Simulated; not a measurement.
# Rb2GeF6: one candidate structure, part 2 of 4

Aim: relax Rb2GeF6 from this start, structure listed in a database for this formula (Fm-3m, No. 225), and see where it ends.

DFT PBE, scalar-relativistic, plane waves, PAW. Earlier steps stand in the parts before.

**3. A loose first relaxation (candidate A)**

File input.yaml:

```yaml
crystal:
  lattice:
    - [0.0, 4.2213361194, 4.2213361194]
    - [4.2213361194, 0.0, 4.2213361194]
    - [4.2213361194, 4.2213361194, 0.0]
  atoms:
    - { symbol: Rb, position: [0.75, 0.75, 0.75] }
    - { symbol: Rb, position: [0.25, 0.25, 0.25] }
    - { symbol: Ge, position: [0.0, 0.0, 0.0] }
    - { symbol: F, position: [0.78544584, 0.78544584, 0.21455416] }
    - { symbol: F, position: [0.78544584, 0.21455416, 0.78544584] }
    - { symbol: F, position: [0.21455416, 0.78544584, 0.21455416] }
    - { symbol: F, position: [0.21455416, 0.21455416, 0.78544584] }
    - { symbol: F, position: [0.21455416, 0.78544584, 0.78544584] }
    - { symbol: F, position: [0.78544584, 0.21455416, 0.21455416] }
basis:
  ecutwfc: 420
kpoints:
  mp_grid: { grid: [4, 4, 4] }
hamiltonian:
  xc: pbe
scf:
  occupations: { method: gaussian, width: 0.1 }
  lower_state_search: "off"
output:
  forces: true
  stress: true
  eigenvalues: true
relax:
  adjacent_minimum: "off"
  f_tol: 0.04
  max_steps: 70
  cell: { stress_tol: 0.4 }
```

Run with:

```sh
$ dft run input.yaml --threads 1 --pin off --max-ram 2560MiB --backend cpu --events-out ev --progress --plain --runs-dir out
```

What it wrote:

```text
Warning: RAYON_NUM_THREADS=1 ignored (pool sized by the plan → 1); use --threads N
Engine: dft, x86_64-unknown-linux-gnu
Pseudopotentials: kind: paw
Pseudopotential: Rb, paw, valence charge 9, recommended cutoff 420 eV (normal), Rb.paw
Pseudopotential: Ge, paw, valence charge 14, recommended cutoff 420 eV (normal), Ge.paw
Pseudopotential: F, paw, valence charge 7, recommended cutoff 420 eV (normal), F.paw
Functional definition: PBE
  parameter kappa = 0.804
  parameter beta = 0.06672455060314922
  exchange = pbe_x(kappa = kappa, mu = beta*pi^2/3)
  correlation = pbe_c(beta = beta)
Crystal: 9 atoms, lattice volume = 150.446 Å³
Basis set: ecut = 420 eV, 2891 PW (Γ), exchange–correlation on 80×80×80 points (8 copies of the dense FFT grid, shifted against one another)
Bands: 46, of which v1, the nominal top of the filled ones, is band 37 counted from 1 (36 counted from 0)
Symmetry: 48 space group operations
Space group: Fm-3m (ITA 225), of the structure as read, at distance tolerance 5.3e-5 Å
k-points: 8 of 64
Non-local potential: Rb, projectors of the file, l = 0: 3, l = 1: 2, l = 2: 2
Non-local potential: Ge, projectors of the file, l = 0: 2, l = 1: 2, l = 2: 3, l = 3: 1
Non-local potential: F, projectors of the file, l = 0: 2, l = 1: 2, l = 2: 1
PAW form: soft (Blöchl's): semilocal exchange-correlation on the pseudo side does not see the compensation charge
PAW one-centre angular grid: Rb, 110 points (default); XC on 64 Gauss nodes
PAW one-centre angular grid: Ge, 590 points (default); XC on 64 Gauss nodes
PAW one-centre angular grid: F, 110 points (default); XC on 64 Gauss nodes
Initial density: superposition of atomic densities (neutral atoms: chi_scale 0, normalization atom), corrected by the library's trained network
Initial wavefunctions: pseudopotential atomic-orbital guess
Functional: x = pbe(κ = 0.804, μ = 0.2195149727645171), c = pbe(β = 0.06672455060314922)
SCF iter   1: F=—  HF=-15687.855849 eV  |F-HF|=—  |Δ(HF+E_count)|=         —  Δρ=7.73e-4  dr2=4.32e-4  ethr=1.77e-3  ⟨swp⟩=7.8  Hψ=1571  notcnv=0  defer=7
preconditioner: auto → Resta (q_TF=auto, 2.424 Å⁻¹)  ε∞=2.7  [insulator: Δε(μ)=6.416 eV  Ē_g=20.054 eV  σ=0.100 eV  W_gap=1.00  n_scr=26 (ndim 8)  ℏωp=26.0 eV  f_vac=0.169  D(μ)=0.00/eV (n_scr^D=0)  ε∞_Penn≈2.7]
SCF iter   2: F=—  HF=-15687.858585 eV  |F-HF|=—  |Δ(HF+E_count)|=   2.74e-3  Δρ=4.86e-4  dr2=1.40e-4  ethr=5.84e-7  ⟨swp⟩=3.2  Hψ=956  notcnv=0  defer=12
SCF iter   3: F=—  HF=-15687.858654 eV  |F-HF|=—  |Δ(HF+E_count)|=   6.90e-5  Δρ=2.52e-4  dr2=3.11e-5  ethr=1.89e-7  ⟨swp⟩=2.0  Hψ=471  notcnv=0  defer=12
SCF iter   4: F=—  HF=-15687.858678 eV  |F-HF|=—  |Δ(HF+E_count)|=   2.33e-5  Δρ=6.45e-5  dr2=4.31e-6  ethr=4.20e-8  ⟨swp⟩=2.0  Hψ=637  notcnv=0  defer=12
SCF iter   5: F=—  HF=-15687.858676 eV  |F-HF|=—  |Δ(HF+E_count)|=   1.87e-6  Δρ=3.57e-5  dr2=1.59e-6  ethr=5.82e-9  ⟨swp⟩=2.0  Hψ=449  notcnv=0  defer=12
SCF iter   6: F=—  HF=-15687.858675 eV  |F-HF|=—  |Δ(HF+E_count)|=   2.76e-7  Δρ=1.03e-5  dr2=1.45e-7  ethr=2.15e-9  ⟨swp⟩=2.0  Hψ=459  notcnv=0  defer=12
SCF iter   7: F=-15687.858675 eV  HF=-15687.858675 eV  |F-HF|=2.36e-9  |Δ(HF+E_count)|=   3.25e-8  Δρ=2.05e-6  dr2=5.83e-9  ethr=1.35e-10  ⟨swp⟩=11.0  Hψ=1699  notcnv=0
SCF 1 converged in 7 iterations: F = -15687.858675 eV  dr2 = 5.83e-9
relax step   1: F+E_penalty+E_count = -15687.85867546 eV  Δ(F+E_penalty+E_count) = +0.000e0 eV  max|allowed force component| = 4.263e-1 eV/Å  Δτ_max = 0.0000 Å  P = +3.896 GPa  Ω = 150.446 Å³  (7 SCF iters, dr2 threshold 1.00e-7 eV, accepted)
Crystal: 9 atoms, lattice volume = 171.356 Å³
Basis set: ecut = 420 eV, 3383 PW (Γ), exchange–correlation on 80×80×80 points (8 copies of the dense FFT grid, shifted against one another)
Initial density: handed on by an earlier stage of this run
Initial wavefunctions: those handed on with the density
iter 1 solved again at ethr=3.00e-4 eV; its pass at ethr=3.10e-3 eV (dr2=2.22e-1 eV) is discarded
SCF iter   1: F=—  HF=-15687.908776 eV  |F-HF|=—  |Δ(HF+E_count)|=         —  Δρ=1.65e-2  dr2=2.21e-1  ethr=3.00e-4  ⟨swp⟩=1.8  Hψ=1886  notcnv=0
preconditioner: auto → Resta (q_TF=auto, 2.372 Å⁻¹)  ε∞=2.6  [insulator: Δε(μ)=6.318 eV  Ē_g=19.509 eV  σ=0.100 eV  W_gap=1.00  n_scr=50 (ndim 8)  ℏωp=24.4 eV  f_vac=0.231  D(μ)=0.00/eV (n_scr^D=0)  ε∞_Penn≈2.6  vacuum switching on, ρ_ref=2.8e-2 e/Å³]
SCF iter   2: F=—  HF=-15687.852806 eV  |F-HF|=—  |Δ(HF+E_count)|=   5.60e-2  Δρ=8.12e-3  dr2=3.72e-2  ethr=2.98e-4  ⟨swp⟩=2.9  Hψ=727  notcnv=0
SCF iter   3: F=—  HF=-15687.843869 eV  |F-HF|=—  |Δ(HF+E_count)|=   8.94e-3  Δρ=3.23e-3  dr2=8.25e-3  ethr=5.03e-5  ⟨swp⟩=3.0  Hψ=745  notcnv=0
SCF iter   4: F=—  HF=-15687.841820 eV  |F-HF|=—  |Δ(HF+E_count)|=   2.05e-3  Δρ=4.10e-4  dr2=2.33e-4  ethr=1.11e-5  ⟨swp⟩=2.1  Hψ=538  notcnv=0
SCF iter   5: F=—  HF=-15687.841801 eV  |F-HF|=—  |Δ(HF+E_count)|=   1.89e-5  Δρ=6.94e-5  dr2=3.61e-6  ethr=3.15e-7  ⟨swp⟩=3.0  Hψ=682  notcnv=0
SCF iter   6: F=—  HF=-15687.841802 eV  |F-HF|=—  |Δ(HF+E_count)|=   1.27e-6  Δρ=2.19e-5  dr2=4.14e-7  ethr=1.22e-9  ⟨swp⟩=11.6  Hψ=2009  notcnv=0
SCF iter   7: F=-15687.841802 eV  HF=-15687.841802 eV  |F-HF|=6.65e-9  |Δ(HF+E_count)|=   5.02e-7  Δρ=3.33e-6  dr2=9.30e-9  ethr=5.60e-10  ⟨swp⟩=5.0  Hψ=1433  notcnv=0
SCF 2 converged in 7 iterations: F = -15687.841802 eV  dr2 = 9.30e-9
relax step   2: F+E_penalty+E_count = -15687.84180162 eV  Δ(F+E_penalty+E_count) = +1.687e-2 eV  max|allowed force component| = 3.705e-1 eV/Å  Δτ_max = 0.0701 Å  P = -0.446 GPa  Ω = 171.356 Å³  energy of the carried Pulay correction = -5.885e-2 eV  (7 SCF iters, dr2 threshold 9.00e-7 eV, accepted)
Crystal: 9 atoms, lattice volume = 162.252 Å³
Basis set: ecut = 420 eV, 3143 PW (Γ), exchange–correlation on 80×80×80 points (8 copies of the dense FFT grid, shifted against one another)
iter 1 solved again at ethr=6.59e-5 eV; its pass at ethr=3.10e-3 eV (dr2=4.88e-2 eV) is discarded
SCF iter   1: F=—  HF=-15687.938839 eV  |F-HF|=—  |Δ(HF+E_count)|=         —  Δρ=8.90e-3  dr2=5.01e-2  ethr=6.59e-5  ⟨swp⟩=1.8  Hψ=1680  notcnv=0
preconditioner: auto → Resta (q_TF=auto, 2.394 Å⁻¹)  ε∞=2.6  [insulator: Δε(μ)=6.062 eV  Ē_g=19.705 eV  σ=0.100 eV  W_gap=1.00  n_scr=26 (ndim 8)  ℏωp=25.1 eV  f_vac=0.203  D(μ)=0.00/eV (n_scr^D=0)  ε∞_Penn≈2.6]
SCF iter   2: F=—  HF=-15687.928591 eV  |F-HF|=—  |Δ(HF+E_count)|=   1.02e-2  Δρ=4.22e-3  dr2=7.65e-3  ethr=6.59e-5  ⟨swp⟩=2.0  Hψ=525  notcnv=0
SCF iter   3: F=—  HF=-15687.927603 eV  |F-HF|=—  |Δ(HF+E_count)|=   9.88e-4  Δρ=1.91e-3  dr2=2.25e-3  ethr=1.03e-5  ⟨swp⟩=3.0  Hψ=688  notcnv=0
SCF iter   4: F=—  HF=-15687.927178 eV  |F-HF|=—  |Δ(HF+E_count)|=   4.25e-4  Δρ=2.19e-4  dr2=1.11e-4  ethr=3.03e-6  ⟨swp⟩=2.0  Hψ=550  notcnv=0
SCF iter   5: F=—  HF=-15687.927104 eV  |F-HF|=—  |Δ(HF+E_count)|=   7.36e-5  Δρ=1.08e-4  dr2=1.63e-5  ethr=1.50e-7  ⟨swp⟩=2.1  Hψ=654  notcnv=0
SCF iter   6: F=—  HF=-15687.927095 eV  |F-HF|=—  |Δ(HF+E_count)|=   8.77e-6  Δρ=3.27e-5  dr2=1.69e-6  ethr=2.20e-8  ⟨swp⟩=2.0  Hψ=592  notcnv=0
SCF iter   7: F=-15687.927095 eV  HF=-15687.927095 eV  |F-HF|=2.27e-8  |Δ(HF+E_count)|=   5.31e-8  Δρ=5.05e-6  dr2=5.92e-8  ethr=1.22e-9  ⟨swp⟩=8.6  Hψ=1675  notcnv=0
SCF 3 converged in 7 iterations: F = -15687.927095 eV  dr2 = 5.92e-8
relax step   3: F+E_penalty+E_count = -15687.92709520 eV  Δ(F+E_penalty+E_count) = -8.529e-2 eV  max|allowed force component| = 1.852e-1 eV/Å  Δτ_max = 0.0379 Å  P = +0.616 GPa  Ω = 162.252 Å³  energy of the carried Pulay correction = -3.419e-2 eV  (7 SCF iters, dr2 threshold 9.00e-7 eV, accepted)
[... 8 lines left out ...]
relax step   4: F+E_penalty+E_count = -15687.93178881 eV  Δ(F+E_penalty+E_count) = -4.694e-3 eV  max|allowed force component| = 5.185e-2 eV/Å  Δτ_max = 0.0064 Å  P = +0.202 GPa  Ω = 162.062 Å³  energy of the carried Pulay correction = -3.366e-2 eV  (4 SCF iters, dr2 threshold 9.00e-7 eV, accepted)
[... 8 lines left out ...]
relax step   5: F+E_penalty+E_count = -15687.93179860 eV  Δ(F+E_penalty+E_count) = -9.783e-6 eV  max|allowed force component| = 4.619e-5 eV/Å  Δτ_max = 0.0018 Å  P = +0.002 GPa  Ω = 162.193 Å³  energy of the carried Pulay correction = -3.402e-2 eV  (4 SCF iters, dr2 threshold 1.68e-7 eV, accepted)
[... 12 lines left out ...]
relax step   6: F+E_penalty+E_count = -15687.98891240 eV  Δ(F+E_penalty+E_count) = -5.711e-2 eV  max|allowed force component| = 1.624e-3 eV/Å  Δτ_max = 0.0000 Å  P = +0.664 GPa  Ω = 162.193 Å³  stress off target by 6.64e-1 GPa  SCF on the basis re-selected at this cell (its energy is not comparable with the rows above)  (7 SCF iters)
[... 11 lines left out ...]
relax step   7: F+E_penalty+E_count = -15687.98817090 eV  Δ(F+E_penalty+E_count) = +7.415e-4 eV  max|allowed force component| = 3.492e-4 eV/Å  Δτ_max = 0.0114 Å  P = +0.243 GPa  Ω = 165.592 Å³  energy of the carried Pulay correction = -1.025e-2 eV  (5 SCF iters, dr2 threshold 9.00e-7 eV, accepted)
iter 1 solved again at ethr=1.36e-7 eV; its pass at ethr=3.10e-3 eV (dr2=1.01e-4 eV) is discarded
SCF iter   1: F=—  HF=-15687.992336 eV  |F-HF|=—  |Δ(HF+E_count)|=         —  Δρ=3.24e-4  dr2=1.16e-5  ethr=1.36e-7  ⟨swp⟩=3.1  Hψ=2602  notcnv=0
preconditioner: auto → Resta (q_TF=auto, 2.386 Å⁻¹)  ε∞=2.6  [insulator: Δε(μ)=6.020 eV  Ē_g=19.611 eV  σ=0.100 eV  W_gap=1.00  n_scr=26 (ndim 8)  ℏωp=24.8 eV  f_vac=0.208  D(μ)=0.00/eV (n_scr^D=0)  ε∞_Penn≈2.6]
SCF iter   2: F=—  HF=-15687.995802 eV  |F-HF|=—  |Δ(HF+E_count)|=   3.47e-3  Δρ=1.55e-4  dr2=2.76e-6  ethr=1.57e-8  ⟨swp⟩=2.8  Hψ=614  notcnv=0
SCF iter   3: F=—  HF=-15687.997109 eV  |F-HF|=—  |Δ(HF+E_count)|=   1.31e-3  Δρ=5.53e-5  dr2=3.11e-7  ethr=3.73e-9  ⟨swp⟩=2.8  Hψ=591  notcnv=0
SCF iter   4: F=—  HF=-15687.997275 eV  |F-HF|=—  |Δ(HF+E_count)|=   1.66e-4  Δρ=2.03e-6  dr2=8.31e-9  ethr=4.20e-10  ⟨swp⟩=2.4  Hψ=666  notcnv=0
SCF iter   5: F=-15687.997275 eV  HF=-15687.997275 eV  |F-HF|=2.99e-8  |Δ(HF+E_count)|=   2.53e-8  Δρ=1.01e-6  dr2=2.76e-9  ethr=7.78e-12  ⟨swp⟩=7.8  Hψ=1694  notcnv=0
SCF 8 converged in 5 iterations: F = -15687.997275 eV  dr2 = 2.76e-9
relax step   8: F+E_penalty+E_count = -15687.99727470 eV  Δ(F+E_penalty+E_count) = -9.104e-3 eV  max|allowed force component| = 1.070e-4 eV/Å  Δτ_max = 0.0000 Å  P = +0.283 GPa  Ω = 165.592 Å³  stress off target by 2.83e-1 GPa  SCF on the basis re-selected at this cell (its energy is not comparable with the rows above)  (5 SCF iters)
basis re-selected at this cell: Δ(F+E_penalty+E_count) = -9.104e-3 eV, ΔP = +0.040 GPa vs the last step (what re-selecting the basis moved, of the pressure what is left beyond the Pulay correction that the steps carried, after the strain that the cell walked since its last selection, with what the two solves' SCF thresholds leave and, on support functions, any second-order correction that the steps lacked; it is no measure of the basis error at this ecutwfc). This SCF's stress stands 2.83e-1 GPa from its target on what of the cell is left free (relax.cell.stress_tol is 4.00e-1 GPa) and its largest allowed force component is 1.07e-4 eV/Å (relax.f_tol is 4.00e-2 eV/Å): within both
SCF converged after 5 iterations
Free energy (F): -15687.997275 eV
Harris-Foulkes:  -15687.997275 eV  (|F-HF|=2.99e-8)
Internal energy: -15687.997275 eV  (E = F + TS)
E sigma→0 (E₀):  -15687.997275 eV
Fermi energy:    3.303413 eV
--- Per-component energies (eV) ---
  E_band       = -654.444582
  E_kinetic    = 1737.395242
  E_local      = -9139.237207  (includes V_loc(G=0)·N_el)
  E_nonlocal   = 1212.584501
  E_hartree    = 3642.005399
  E_xc         = -815.785796
  E_vxc        = -952.820405  (∫ρ·V_xc dr)
  E_paw        = -8466.903443  (= ΣΔE_a)
  E_vpaw       = -796.391871  (= ΣTr[D̂ρ^β])
  E_aug_tail   = 0.012615  (compensation charges beyond the density's cutoff)
  E_ewald      = -3858.068586
  E_smearing   = -0.000000  (= −TS)
  E_closure    = -0.000000  (closes the sum)
  Σ components = -15687.997275   (vs F -15687.997275, Δ=0.00e0)
--- Forces (eV/Å), atoms counted from 1 ---
  atom   1  Rb     0.00000000     0.00000000    -0.00000000
  atom   2  Rb    -0.00000000    -0.00000000    -0.00000000
  atom   3  Ge    -0.00000000     0.00000000     0.00000000
  atom   4  F      0.00000000     0.00000000    -0.00010704
  atom   5  F     -0.00000000    -0.00010704    -0.00000000
  atom   6  F      0.00000000     0.00010704     0.00000000
  atom   7  F      0.00000000    -0.00000000     0.00010704
  atom   8  F     -0.00010704    -0.00000000    -0.00000000
  atom   9  F      0.00010704     0.00000000     0.00000000
  max |Σ_I F_I| component: 7.20e-18 eV/Å
--- Stress (GPa, compression-positive) ---
        0.283252      -0.000000      -0.000000
       -0.000000       0.283252       0.000000
       -0.000000       0.000000       0.283252
  P = ⅓ Tr σ = 0.2833 GPa (2.833 kbar)
--- Band table (eV; the first three rows and the last of 8) ---
  k-point 0: bands = ["-22.2042", "-22.2042", "-21.9975", "-21.9220", "-21.5404", "-21.5404", "-21.5404", "-20.5106", "-19.6688", "-19.6688", "-19.6688", "-18.6104", "-18.6104", "-6.2411", "-6.2411", "-6.2411", "-6.0493", "-6.0493", "-6.0493", "-5.7592", "-2.7847", "-2.7847", "-2.7847", "-1.2052", "-1.2052", "-1.2052", "-0.6028", "-0.6028", "-0.3369", "-0.3369", "-0.3369", "-0.2328", "-0.2328", "-0.2328", "0.2899", "0.2899", "0.2899", "6.3149", "9.6892", "10.2436", "10.2436", "10.4440", "10.4440", "10.4440", "12.8820", "12.8820"]
  k-point 1: bands = ["-22.2045", "-22.2045", "-21.9796", "-21.9275", "-21.5403", "-21.5403", "-21.5399", "-20.5257", "-19.6745", "-19.6657", "-19.6657", "-18.6146", "-18.6146", "-6.1951", "-6.1951", "-6.1510", "-6.0566", "-6.0566", "-6.0258", "-5.7004", "-2.8686", "-2.7532", "-2.7532", "-1.3306", "-1.2277", "-1.2277", "-0.6512", "-0.6512", "-0.4171", "-0.3823", "-0.3823", "-0.3114", "-0.2528", "-0.2528", "0.2485", "0.2485", "0.2615", "6.7939", "9.5928", "10.6000", "10.6052", "10.6052", "10.8721", "10.8721", "12.5732", "12.7127"]
  k-point 2: bands = ["-22.2049", "-22.2049", "-21.9496", "-21.9448", "-21.5403", "-21.5403", "-21.5396", "-20.5411", "-19.6800", "-19.6625", "-19.6625", "-18.6188", "-18.6188", "-6.1141", "-6.1141", "-6.0986", "-6.0986", "-6.0273", "-6.0273", "-5.6430", "-2.9540", "-2.7199", "-2.7199", "-1.4634", "-1.2522", "-1.2522", "-0.7049", "-0.7049", "-0.5879", "-0.4258", "-0.4258", "-0.2829", "-0.2727", "-0.2727", "0.2114", "0.2114", "0.2304", "7.3913", "9.3318", "10.7977", "11.2849", "11.2849", "11.4126", "11.4126", "12.1986", "12.1986"]
  k-point 7: bands = ["-22.2058", "-22.2045", "-21.9427", "-21.9427", "-21.5403", "-21.5398", "-21.5398", "-20.5520", "-19.6738", "-19.6654", "-19.6654", "-18.6283", "-18.6150", "-6.1422", "-6.1311", "-6.0723", "-6.0723", "-5.9675", "-5.9465", "-5.6144", "-2.8270", "-2.7887", "-2.7887", "-1.4375", "-1.4375", "-1.2553", "-0.8068", "-0.6839", "-0.4531", "-0.4531", "-0.4057", "-0.4057", "-0.3479", "-0.3273", "0.1369", "0.2134", "0.2134", "7.6498", "10.2362", "10.2729", "10.2729", "11.4474", "11.4474", "11.9199", "12.4025", "12.7726"]
--- Relaxed structure (6 steps of the walk, 6 accepted, 2 SCFs on fresh bases) ---
  F+E_penalty+E_count = -15687.99727470 eV   max|allowed force component| = 1.070e-4 eV/Å   (the final SCF, on the basis selected at the relaxed cell)
  cell:  # Å, volume = 165.5923 Å³
    - [-4.1240649643712355e-34, 4.358496584003201, 4.358496584003201]
    - [4.358496584003201, -1.3614198925146534e-33, 4.358496584003201]
    - [4.358496584003201, 4.358496584003201, -4.139989776727666e-34]
  atoms:
    - { symbol: Rb, position: [0.7499999999999999, 0.7499999999999999, 0.7499999999999999] }
    - { symbol: Rb, position: [0.25, 0.25, 0.25] }
    - { symbol: Ge, position: [-3.08206352250275e-19, -1.027354507500917e-19, 3.082063522502751e-19] }
    - { symbol: F, position: [0.7896403548243832, 0.7896403548243832, 0.21035964517561678] }
    - { symbol: F, position: [0.7896403548243832, 0.21035964517561678, 0.7896403548243831] }
    - { symbol: F, position: [0.21035964517561656, 0.7896403548243834, 0.21035964517561656] }
    - { symbol: F, position: [0.2103596451756166, 0.2103596451756166, 0.7896403548243834] }
    - { symbol: F, position: [0.21035964517561678, 0.7896403548243832, 0.7896403548243831] }
    - { symbol: F, position: [0.7896403548243834, 0.21035964517561656, 0.21035964517561656] }
```

Wall time 17 s (1 thread of Intel Xeon 6975P-C (Granite Rapids), shared host); peak memory 0.5 GiB.

The steps of the relaxation:

| step | E - E(step 1) (eV/cell) | largest force component (eV/Å) | pressure (GPa) | volume (Å³) |
| --- | --- | --- | --- | --- |
| 1 | 0.0000 | 0.4263 | 3.90 | 150.45 |
| 2 | 0.0169 | 0.3705 | -0.45 | 171.36 |
| 3 | -0.0684 | 0.1852 | 0.62 | 162.25 |
| 4 | -0.0731 | 0.0519 | 0.20 | 162.06 |
| 5 | -0.0731 | 0.0000 | 0.00 | 162.19 |
| 6 | -0.1302 | 0.0016 | 0.66 | 162.19 |
| 7 | -0.1295 | 0.0003 | 0.24 | 165.59 |
| 8 | -0.1386 | 0.0001 | 0.28 | 165.59 |

Step 1 is the start. Steps 6, 8 each repeat the geometry before them on a plane-wave basis chosen anew, so the energy can jump there without any move. The walk judges its steps with a correction for the finite basis (Pulay term) that this column leaves out, so accepted steps can climb here and lower ones be refused.

Lengths and angles in the start's conventional setting:

|  | before | after | change |
| --- | --- | --- | --- |
| a (Å) | 8.443 | 8.717 | +3.2 % |
| b (Å) | 8.443 | 8.717 | +3.2 % |
| c (Å) | 8.443 | 8.717 | +3.2 % |
| volume (Å³/atom) | 16.72 | 18.40 | +10.1 % |
| shortest distance (Å) | 1.811 | 1.834 | +1.2 % |
| space group (0.01 Å) | Fm-3m | Fm-3m | same |

Forces and stress were held to the start's 48 operations: a distortion of lower symmetry was not tested.

(Continued in part 3 of 4.)
